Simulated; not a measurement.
# GaSb: the cost of one run

Program: an electronic-structure code. Level of theory: DFT PBE, scalar-relativistic, plane waves, PAW. These are calculated values, not measurements.

1 further run of the same task is left out (set aside as unsound or not needed).

### 1 Starting point

Symmetry: P6_3mc, No. 186, hexagonal system. Conventional cell: a = 4.049 Å, b = 4.049 Å, c = 6.673 Å, α = 90.00°, β = 90.00°, γ = 120.00°. Ga (site symmetry 3m) is surrounded by 4 As at 2.48 to 2.50 Å. As (site symmetry 3m) is surrounded by 4 Ga at 2.48 to 2.50 Å.

Structure file:

```
Ga As
1.0
     4.04920    0.00000    0.00000
    -2.02460    3.50671    0.00000
     0.00000    0.00000    6.67298
Ga As
2 2
Direct
  0.33333 0.66667 0.99991
  0.66667 0.33333 0.49991
  0.33333 0.66667 0.37409
  0.66667 0.33333 0.87409
```

It goes back to an entry of the Materials Project, which need not be the stable form.

It is the result of an earlier relaxation at this level (volume 23.69 Å³/atom; gap on the mesh: 0.18 eV).

### 2 Swap As → Sb

The start of GaSb: fractional positions of relaxed GaAs, cell scaled by 1.055, a guess from tabulated radii.

### 3 Probe: one point at the start (GaSb)

The input, input.yaml:

```yaml
crystal:
  lattice:
    - [4.2703487816, 0.0, 0.0]
    - [-2.1351743908, 3.6982305279, 0.0]
    - [0.0, 0.0, 7.0374224388]
  atoms:
    - { symbol: Ga, position: [0.3333333333, 0.6666666667, 0.9999088471] }
    - { symbol: Ga, position: [0.6666666667, 0.3333333333, 0.4999088471] }
    - { symbol: Sb, position: [0.3333333333, 0.6666666667, 0.3740911529] }
    - { symbol: Sb, position: [0.6666666667, 0.3333333333, 0.8740911529] }
basis:
  ecutwfc: 420
kpoints:
  mp_grid: { grid: [6, 6, 4] }
hamiltonian:
  xc: pbe
scf:
  occupations: { method: gaussian, width: 0.1 }
output:
  forces: true
  stress: true
  eigenvalues: true
```

Q: Estimate wall time and peak memory on 1 thread of an x86-64 CPU, shared host.

About 5.9 s, with a peak of 0.41 GiB.
